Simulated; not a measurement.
**TiZn3: a listed cell, distorted in several ways**

How do energy, forces, pressure and gap of TiZn3 change under moves of single atoms, further strains and shifts, distortions that keep the symmetry? Each case is one self-consistent run.

Computed with an electronic-structure code (DFT PBE, scalar-relativistic, plane waves, PAW, unless a step's input says otherwise).

2 further runs of the same task are left out: 1 that didn't finish, 1 set aside as unsound or not needed.

**1. The starting structure**

The structure is cubic, space group Pm-3m (No. 221). The conventional cell has a = 3.932 Å, b = 3.932 Å, c = 3.932 Å, α = 90.00°, β = 90.00°, γ = 90.00°. Ti (site symmetry m-3m) has 12 Zn at 2.78 Å as nearest neighbours. Around Zn (site symmetry 4/mmm) lie 4 Ti at 2.78 Å and 8 Zn at 2.78 Å.

As a file:

```
CELL_PARAMETERS angstrom
3.93220 0.00000 0.00000
0.00000 3.93220 0.00000
0.00000 0.00000 3.93220
ATOMIC_POSITIONS crystal
Ti 0.00000 0.00000 0.00000
Zn 0.00000 0.50000 0.50000
Zn 0.50000 0.00000 0.50000
Zn 0.50000 0.50000 0.00000
```

The structure comes from the Crystallography Open Database.

**2. A change within the space group**

Against the listed cell: strain xx, yy, zz, yz, xz, xy = -1.0, -1.0, -1.0, +0.0, +0.0, +0.0 %.

Input file input.yaml:

```yaml
crystal:
  lattice:
    - [3.893192576, 0.0, 0.0]
    - [0.0, 3.893192576, 0.0]
    - [0.0, 0.0, 3.893192576]
  atoms:
    - { symbol: Ti, position: [0.0, 0.0, 0.0] }
    - { symbol: Zn, position: [0.0, 0.5, 0.5] }
    - { symbol: Zn, position: [0.5, 0.0, 0.5] }
    - { symbol: Zn, position: [0.5, 0.5, 0.0] }
basis:
  ecutwfc: 420
kpoints:
  mp_grid: { grid: [10, 10, 10] }
hamiltonian:
  xc: pbe
scf:
  occupations: { method: gaussian, width: 0.1 }
output:
  forces: true
  stress: true
  eigenvalues: true
```

Launch:

```
$ dft run input.yaml --threads 1 --pin off --max-ram 1331MiB --backend cpu --events-out ev --progress --plain --runs-dir out
```

The program printed, cut to the lines that bear on the results:

```text
Warning: RAYON_NUM_THREADS=1 ignored (pool sized by the plan → 1); use --threads N
[...]
Pseudopotentials: kind: paw
Pseudopotential: Ti, paw, valence charge 12, recommended cutoff 420 eV (normal), Ti.paw
Pseudopotential: Zn, paw, valence charge 12, recommended cutoff 420 eV (normal), Zn.paw
Functional definition: PBE
[...]
Crystal: 4 atoms, lattice volume = 59.009 Å³
Basis set: ecut = 420 eV, 1189 PW (Γ), exchange–correlation on 54×54×54 points (8 copies of the dense FFT grid, shifted against one another)
Bands: 29, of which v1, the nominal top of the filled ones, is band 24 counted from 1 (23 counted from 0)
Symmetry: 48 space group operations
Space group: Pm-3m (ITA 221), of the structure as read, at distance tolerance 3.9e-5 Å
k-points: 56 of 1000
[...]
SCF iter   1: F=—  HF=-12457.549026 eV  |F-HF|=—  |Δ(HF+E_count)|=         —  Δρ=7.23e-3  dr2=6.15e-2  ethr=1.77e-3  ⟨swp⟩=5.8  Hψ=7163  notcnv=0
[...]
SCF iter   7: F=-12457.539294 eV  HF=-12457.539294 eV  |F-HF|=3.21e-8  |Δ(HF+E_count)|=   1.01e-6  Δρ=8.76e-6  dr2=6.80e-8  ethr=2.08e-10  ⟨swp⟩=5.2  Hψ=7720  notcnv=0
the search or the solves at the SCF's close seem to have found levels that the self-consistency loop had missed (the run counts 2). By its estimate they hold under 1e-12 electrons; where the run keeps them, the occupations were computed again with them
[...]
SCF converged after 7 iterations
Free energy (F): -12457.539294 eV
[...]
E sigma→0 (E₀):  -12457.529716 eV
Entropy (-TS):   -0.019157 eV (-4.789 meV/atom)
Fermi energy:    12.140837 eV
[...]
--- Forces (eV/Å), atoms counted from 1 ---
  atom   1  Ti     0.00000000     0.00000000     0.00000000
  atom   2  Zn     0.00000000     0.00000000    -0.00000000
  atom   3  Zn     0.00000000    -0.00000000     0.00000000
  atom   4  Zn    -0.00000000    -0.00000000    -0.00000000
[...]
--- Stress (GPa, compression-positive) ---
        2.272383       0.000000       0.000000
        0.000000       2.272383       0.000000
        0.000000       0.000000       2.272383
  P = ⅓ Tr σ = 2.2724 GPa (22.724 kbar)
--- Band table (eV; the first three rows and the last of 56) ---
  k-point 0: bands = ["-44.5502", "-20.8234", "-20.8234", "-20.8234", "2.7847", "4.4722", "4.6310", "4.6310", "4.6310", "4.6759", "4.6759", "5.3419", "5.3419", "5.3419", "5.6165", "5.6165", "5.8250", "5.8966", "5.8966", "5.8966", "11.4323", "11.4323", "12.3903", "12.3903", "12.3903", [...]
[...]
```

Run time: 8.4 s. Hardware: 1 thread of an Arm CPU, shared host; peak memory 0.37 GiB.

**3. A distortion that keeps the symmetry**

The change: strain xx, yy, zz, yz, xz, xy = +4.0, +4.0, +4.0, +0.0, +0.0, +0.0 %.

Changes to input.yaml since step 2:

```diff
@@ -2,5 +2,5 @@
   lattice:
-    - [3.893192576, 0.0, 0.0]
-    - [0.0, 3.893192576, 0.0]
-    - [0.0, 0.0, 3.893192576]
+    - [4.091178846, 0.0, 0.0]
+    - [0.0, 4.091178846, 0.0]
+    - [0.0, 0.0, 4.091178846]
   atoms:
@@ -22 +22,5 @@
   eigenvalues: true
+  write_density: true
+  write_potential: true
+  elf: true
+  volumetric_format: npy
```

Launch:

```
$ dft run input.yaml --threads 1 --pin off --max-ram 1331MiB --backend cpu --events-out ev --progress --plain --runs-dir out
```

The program printed, cut to the lines that bear on the results:

```text
Warning: RAYON_NUM_THREADS=1 ignored (pool sized by the plan → 1); use --threads N
[...]
[... 4 set-up lines as earlier in the session ...]
[...]
Crystal: 4 atoms, lattice volume = 68.477 Å³
Basis set: ecut = 420 eV, 1357 PW (Γ), exchange–correlation on 60×60×60 points (8 copies of the dense FFT grid, shifted against one another)
Bands: 29, of which v1, the nominal top of the filled ones, is band 24 counted from 1 (23 counted from 0)
[... 1 set-up line as earlier in the session ...]
Space group: Pm-3m (ITA 221), of the structure as read, at distance tolerance 4.1e-5 Å
k-points: 56 of 1000
[...]
SCF iter   1: F=—  HF=-12457.287165 eV  |F-HF|=—  |Δ(HF+E_count)|=         —  Δρ=7.07e-3  dr2=6.61e-2  ethr=1.77e-3  ⟨swp⟩=5.5  Hψ=7167  notcnv=0
[...]
the search or the solves at the SCF's close seem to have found levels that the self-consistency loop had missed (the run counts 1). By its estimate they hold under 1e-12 electrons; where the run keeps them, the occupations were computed again with them
[...]
SCF converged after 7 iterations
Free energy (F): -12457.278057 eV
[...]
E sigma→0 (E₀):  -12457.267471 eV
Entropy (-TS):   -0.021171 eV (-5.293 meV/atom)
Fermi energy:    10.044636 eV
[...]
--- Forces (eV/Å), atoms counted from 1 ---
  atom   1  Ti    -0.00000000     0.00000000     0.00000000
  atom   2  Zn     0.00000000    -0.00000000    -0.00000000
  atom   3  Zn     0.00000000    -0.00000000    -0.00000000
  atom   4  Zn    -0.00000000     0.00000000     0.00000000
[...]
--- Stress (GPa, compression-positive) ---
       -9.394187       0.000000       0.000000
       -0.000000      -9.394187       0.000000
        0.000000       0.000000      -9.394187
  P = ⅓ Tr σ = -9.3942 GPa (-93.942 kbar)
--- Band table (eV; the first three rows and the last of 56) ---
[... band rows left out ...]
[...]
```

Wall time 10 s (1 thread of an Arm CPU, shared host); peak memory 0.38 GiB.

Density in a lattice plane of the grid's cell (edges 4.09 and 4.09 Å, at 0.000 of the third edge), which holds Ti and Zn.

Ten even steps from '0' (0.11 e/Å³) to '9' (37.09 e/Å³):
```
221100000000000000000112
111000000000000000000011
000000000000000000000000
000000000000000000000000
000000000000000000000000
000000000000000000000000
000000000000000000000000
000000000011211000000000
000000000025652000000000
000000000137973100000000
000000000025652000000000
000000000011211000000000
000000000000000000000000
000000000000000000000000
000000000000000000000000
000000000000000000000000
000000000000000000000000
111000000000000000000011
221100000000000000000112
222100000000000000000122
```
Columns run along the first of these edges and rows up along the second, over one cell in 24 and 20 even steps from the bottom left corner. Atoms in the plane (fractional): Ti at (0.00, 0.00), Zn at (0.50, 0.50).

ELF in the same plane.

Ten even steps from '0' (0.00) to '9' (0.62):
```
137984112456665421148973
789963113456665431136998
998642124556665542124689
654322245554445554222345
211123454433333445432111
111234544333233344543211
233455433221112233455433
445554433100000133445554
566654332000000023345666
666654332000000023345666
566654332000000023345666
445554433100000133445554
233455433221112233455433
111234544333233344543211
211123454433333445432111
654322245554445554222345
998642124556665542124689
789963113456665431136998
137984112456665421148973
005985212356665321258950
```
Columns run along the first of these edges and rows up along the second, over one cell in 24 and 20 even steps from the bottom left corner. Atoms in the plane (fractional): Ti at (0.00, 0.00), Zn at (0.50, 0.50).

Both are smooth fields of the valence electrons: close to the nuclei they are not physical.

**4. Changed: ecutwfc 25.7 Ry, lower_state_search standard**

Changes to input.yaml since step 3:

```diff
@@ -11,3 +11,3 @@
 basis:
-  ecutwfc: 420
+  ecutwfc: "25.7 Ry"
 kpoints:
@@ -18,9 +18,6 @@
   occupations: { method: gaussian, width: 0.1 }
+  lower_state_search: standard
 output:
   forces: true
+  eigenvalues: true
   stress: true
-  eigenvalues: true
-  write_density: true
-  write_potential: true
-  elf: true
-  volumetric_format: npy
```

Launch:

```
$ dft run input.yaml --threads 1 --pin off --max-ram 1331MiB --backend cpu --events-out ev --progress --plain --runs-dir out
```

The program printed, cut to the lines that bear on the results:

```text
Warning: basis.ecutwfc = 349.6663132609458 eV is below the records' recommended 420 eV, and the density's cutoff is lower with it unless basis.ecutrho_ratio is high enough to keep the records' density cutoff: compare with a run at a higher cutoff
Warning: RAYON_NUM_THREADS=1 ignored (pool sized by the plan → 1); use --threads N
[...]
[... 4 set-up lines as earlier in the session ...]
[...]
Crystal: 4 atoms, lattice volume = 68.477 Å³
Basis set: ecut = 349.6663132609458 eV, 1021 PW (Γ), exchange–correlation on 50×50×50 points (8 copies of the dense FFT grid, shifted against one another)
Bands: 29, of which v1, the nominal top of the filled ones, is band 24 counted from 1 (23 counted from 0)
[... 2 set-up lines as earlier in the session ...]
k-points: 56 of 1000
[...]
SCF iter   7: F=-12457.246957 eV  HF=-12457.246957 eV  |F-HF|=6.26e-9  |Δ(HF+E_count)|=   1.27e-7  Δρ=7.26e-6  dr2=4.70e-8  ethr=2.08e-10  ⟨swp⟩=3.8  Hψ=6300  notcnv=0
the search or the solves at the SCF's close seem to have found levels that the self-consistency loop had missed (the run counts 1). By its estimate they hold under 1e-12 electrons; where the run keeps them, the occupations were computed again with them
[...]
SCF converged after 7 iterations
Free energy (F): -12457.246957 eV
[...]
E sigma→0 (E₀):  -12457.236370 eV
Entropy (-TS):   -0.021172 eV (-5.293 meV/atom)
Fermi energy:    10.045091 eV
[...]
--- Forces (eV/Å), atoms counted from 1 ---
  atom   1  Ti    -0.00000000    -0.00000000     0.00000000
  atom   2  Zn     0.00000000     0.00000000    -0.00000000
  atom   3  Zn     0.00000000    -0.00000000    -0.00000000
  atom   4  Zn     0.00000000     0.00000000     0.00000000
[...]
--- Stress (GPa, compression-positive) ---
       -9.417440       0.000000       0.000000
        0.000000      -9.417440       0.000000
        0.000000       0.000000      -9.417440
  P = ⅓ Tr σ = -9.4174 GPa (-94.174 kbar)
--- Band table (eV; the first three rows and the last of 56) ---
[... band rows left out ...]
[...]
```

Run time: 7.1 s. Hardware: 1 thread of an Arm CPU, shared host; peak memory 0.36 GiB.

| run | ending | energy change | pressure (GPa) | gap (eV) | force (eV/Å) | cycles | time |
| --- | --- | --- | --- | --- | --- | --- | --- |
| step 3 | converged | 0 | -9.4 | 0.00 | 0.00 | 7 | 10 s |
| variant | converged | +7.8 meV/atom | -9.4 | 0.00 | 0.00 | 7 | 7.1 s |

Changing the cutoff and search for lower states moves the energy by +7.8 meV/atom. The log warns that the cutoff is under what these potentials recommend, so the shift holds truncation error.

**5. A distortion of lower symmetry**

What differs from the listed cell: strain xx, yy, zz, yz, xz, xy = -0.1, -0.1, -0.1, +1.0, -1.0, +1.0 %.

Input file input.yaml:

```yaml
crystal:
  lattice:
    - [3.927560004, 0.039322, -0.039322]
    - [0.039322, 3.927560004, 0.039322]
    - [-0.039322, 0.039322, 3.927560004]
  atoms:
    - { symbol: Ti, position: [0.0, 0.0, 0.0] }
    - { symbol: Zn, position: [0.0, 0.5, 0.5] }
    - { symbol: Zn, position: [0.5, 0.0, 0.5] }
    - { symbol: Zn, position: [0.5, 0.5, 0.0] }
basis:
  ecutwfc: 420
kpoints:
  mp_grid: { grid: [9, 9, 9] }
hamiltonian:
  xc: pbe
scf:
  occupations: { method: gaussian, width: 0.1 }
output:
  forces: true
  stress: true
  eigenvalues: true
```

Launch:

```
$ dft run input.yaml --threads 1 --pin off --max-ram 1331MiB --backend cpu --events-out ev --progress --plain --runs-dir out
```

The program printed, cut to the lines that bear on the results:

```text
Warning: RAYON_NUM_THREADS=1 ignored (pool sized by the plan → 1); use --threads N
[...]
[... 4 set-up lines as earlier in the session ...]
[...]
Crystal: 4 atoms, lattice volume = 60.567 Å³
Basis set: ecut = 420 eV, 1195 PW (Γ), exchange–correlation on 54×54×54 points (8 copies of the dense FFT grid, shifted against one another)
Bands: 29, of which v1, the nominal top of the filled ones, is band 24 counted from 1 (23 counted from 0)
Symmetry: 12 space group operations
Space group: R-3m (ITA 166), of the structure as read, at distance tolerance 3.9e-5 Å
k-points: 85 of 729
[...]
SCF iter   1: F=—  HF=-12457.540684 eV  |F-HF|=—  |Δ(HF+E_count)|=         —  Δρ=7.51e-3  dr2=6.82e-2  ethr=1.77e-3  ⟨swp⟩=5.6  Hψ=10841  notcnv=0
[...]
SCF iter   7: F=-12457.530163 eV  HF=-12457.530163 eV  |F-HF|=3.94e-8  |Δ(HF+E_count)|=   1.19e-6  Δρ=8.74e-6  dr2=7.41e-8  ethr=2.08e-10  ⟨swp⟩=5.2  Hψ=11602  notcnv=0
[...]
SCF converged after 7 iterations
Free energy (F): -12457.530163 eV
[...]
E sigma→0 (E₀):  -12457.521643 eV
Entropy (-TS):   -0.017039 eV (-4.260 meV/atom)
Fermi energy:    11.751207 eV
[...]
--- Forces (eV/Å), atoms counted from 1 ---
  atom   1  Ti     0.00000000     0.00000000     0.00000000
  atom   2  Zn     0.00000000     0.00000000     0.00000000
  atom   3  Zn     0.00000000     0.00000000     0.00000000
  atom   4  Zn     0.00000000     0.00000000     0.00000000
[...]
--- Stress (GPa, compression-positive) ---
       -0.320837      -1.453719       1.453719
       -1.453719      -0.320837      -1.453719
        1.453719      -1.453719      -0.320837
  P = ⅓ Tr σ = -0.3208 GPa (-3.208 kbar)
--- Band table (eV; the first three rows and the last of 85) ---
[... band rows left out ...]
[...]
```

Run time: 10 s. Hardware: 1 thread of an Arm CPU, shared host; peak memory 0.4 GiB.

**6. A single atom displaced**

Against the listed cell: atom 3 (Zn) moved by 0.04 Å.

Input file input.yaml:

```yaml
crystal:
  lattice:
    - [3.9322, 0.0, 0.0]
    - [0.0, 3.9322, 0.0]
    - [0.0, 0.0, 3.9322]
  atoms:
    - { symbol: Ti, position: [0.0, 0.0, 0.0] }
    - { symbol: Zn, position: [0.0, 0.5, 0.5] }
    - { symbol: Zn, position: [0.5114439754, 0.0, 0.5] }
    - { symbol: Zn, position: [0.5, 0.5, 0.0] }
basis:
  ecutwfc: 420
kpoints:
  mp_grid: { grid: [10, 10, 10] }
hamiltonian:
  xc: pbe
scf:
  occupations: { method: gaussian, width: 0.1 }
output:
  forces: true
  stress: true
  eigenvalues: true
```

Launch:

```
$ dft run input.yaml --threads 1 --pin off --max-ram 1331MiB --backend cpu --events-out ev --progress --plain --runs-dir out
```

The program printed, cut to the lines that bear on the results:

```text
Warning: RAYON_NUM_THREADS=1 ignored (pool sized by the plan → 1); use --threads N
[...]
[... 4 set-up lines as earlier in the session ...]
[...]
Crystal: 4 atoms, lattice volume = 60.800 Å³
Basis set: ecut = 420 eV, 1213 PW (Γ), exchange–correlation on 54×54×54 points (8 copies of the dense FFT grid, shifted against one another)
Bands: 29, of which v1, the nominal top of the filled ones, is band 24 counted from 1 (23 counted from 0)
Symmetry: 4 space group operations
Space group: Pmm2 (ITA 25), of the structure as read, at distance tolerance 3.9e-5 Å
k-points: 216 of 1000 (time reversal used)
[...]
the search or the solves at the SCF's close seem to have found levels that the self-consistency loop had missed (the run counts 2). By its estimate they hold under 1e-12 electrons; where the run keeps them, the occupations were computed again with them
[...]
SCF converged after 7 iterations
Free energy (F): -12457.542393 eV
[...]
E sigma→0 (E₀):  -12457.532662 eV
Entropy (-TS):   -0.019462 eV (-4.866 meV/atom)
Fermi energy:    11.694609 eV
[...]
--- Forces (eV/Å), atoms counted from 1 ---
  atom   1  Ti     0.15727282     0.00000000     0.00000000
  atom   2  Zn     0.06600884     0.00000000     0.00000000
  atom   3  Zn    -0.20720531     0.00000000     0.00000000
  atom   4  Zn    -0.01607880     0.00000000     0.00000000
[...]
--- Stress (GPa, compression-positive) ---
       -0.770202       0.000000       0.000000
        0.000000      -0.759963       0.000000
        0.000000       0.000000      -0.737945
  P = ⅓ Tr σ = -0.7560 GPa (-7.560 kbar)
--- Band table (eV; the first three rows and the last of 216) ---
[... band rows left out ...]
[...]
```

Wall time 59 s (1 thread of an Arm CPU, shared host); peak memory 0.55 GiB.

**7. A distortion of lower symmetry**

Against the listed cell: strain xx, yy, zz, yz, xz, xy = -3.9, -3.9, -3.9, +2.0, +2.0, +2.0 %; atoms moved by 0.25 Å root mean square, at most 0.27 Å.

Input file input.yaml:

```yaml
crystal:
  lattice:
    - [3.78061369, 0.078644, 0.078644]
    - [0.078644, 3.78061369, 0.078644]
    - [0.078644, 0.078644, 3.78061369]
  atoms:
    - { symbol: Ti, position: [0.0223345779, 0.0223345779, 0.0223345779] }
    - { symbol: Zn, position: [-0.0511480935, 0.544897891, 0.4839156246] }
    - { symbol: Zn, position: [0.4839156246, -0.0511480935, 0.544897891] }
    - { symbol: Zn, position: [0.544897891, 0.4839156246, -0.0511480935] }
basis:
  ecutwfc: 420
kpoints:
  mp_grid: { grid: [12, 12, 12] }
hamiltonian:
  xc: pbe
scf:
  occupations: { method: gaussian, width: 0.1 }
output:
  forces: true
  stress: true
  eigenvalues: true
  populations: true
```

Launch:

```
$ dft run input.yaml --threads 1 --pin off --max-ram 1331MiB --backend cpu --events-out ev --progress --plain --runs-dir out
```

The program printed, cut to the lines that bear on the results:

```text
Warning: RAYON_NUM_THREADS=1 ignored (pool sized by the plan → 1); use --threads N
[...]
[... 4 set-up lines as earlier in the session ...]
[...]
Crystal: 4 atoms, lattice volume = 53.967 Å³
Basis set: ecut = 420 eV, 1075 PW (Γ), exchange–correlation on 54×54×54 points (8 copies of the dense FFT grid, shifted against one another)
Bands: 29, of which v1, the nominal top of the filled ones, is band 24 counted from 1 (23 counted from 0)
Symmetry: 3 space group operations
Space group: R3 (ITA 146), of the structure as read, at distance tolerance 3.8e-5 Å
k-points: 294 of 1728 (time reversal used)
[...]
SCF converged after 7 iterations
Free energy (F): -12456.187131 eV
[...]
E sigma→0 (E₀):  -12456.180207 eV
Entropy (-TS):   -0.013847 eV (-3.462 meV/atom)
Fermi energy:    13.581652 eV
[...]
--- Forces (eV/Å), atoms counted from 1 ---
  atom   1  Ti    -0.41106337    -0.41106337    -0.41106337
  atom   2  Zn     2.25817910    -1.58539053    -0.26171309
  atom   3  Zn    -0.26171309     2.25817910    -1.58539053
  atom   4  Zn    -1.58539053    -0.26171309     2.25817910
[...]
--- Stress (GPa, compression-positive) ---
       22.541060      -8.375250      -8.375249
       -8.375249      22.541060      -8.375250
       -8.375250      -8.375249      22.541060
  P = ⅓ Tr σ = 22.5411 GPa (225.411 kbar)
--- Band table (eV; the first three rows and the last of 294) ---
[... band rows left out ...]
[...]
--- Löwdin populations: 4 sites ---
  site symbol       q [e]
     0     Ti     12.6551
     1     Zn     11.2543
     2     Zn     11.2543
     3     Zn     11.2543
  spilling = 0.032957 (of n_electrons = 48.000000)
```

Wall time 67 s (1 thread of an Arm CPU, shared host); peak memory 0.59 GiB.

Site by site:

```
atom  Löwdin electrons
 Ti1             12.66
 Zn2             11.25
 Zn3             11.25
 Zn4             11.25
```

The Löwdin counts miss 1.58 of the 48 electrons, which the atomic orbitals do not span, so they are no charges.

Sizes of the forces (eV/Å): Ti1 0.71, Zn2 2.77, Zn3 2.77, Zn4 2.77.

**8. All points side by side**

| step | case | energy (meV/atom) | pressure (GPa) | largest force (eV/Å) | gap on the mesh (eV) |
| --- | --- | --- | --- | --- | --- |
| 2 | a change within the space group | +0.0 | 2.3 | 0.00 | 0.00 |
| 3 | a distortion that keeps the symmetry | +65.6 | -9.4 | 0.00 | 0.00 |
| 5 | a distortion of lower symmetry | +2.0* | -0.3 | 0.00 | 0.00 |
| 6 | a single atom displaced | -0.7 | -0.8 | 0.21 | 0.00 |
| 7 | a distortion of lower symmetry | +337.4* | 22.5 | 2.77 | 0.00 |

Energies are counted from step 2, with the smearing taken to zero; a star marks another k mesh, which can shift energies by itself, so starred rows don't rank against the others. A gap of 0.00 means none on the mesh at this level.

Among the distorted cells of the listed formula and level the largest force, 2.77 eV/Å, comes in step 7, shared by 3 atoms. The distorted cells of the listed formula and level show no gap on the mesh.
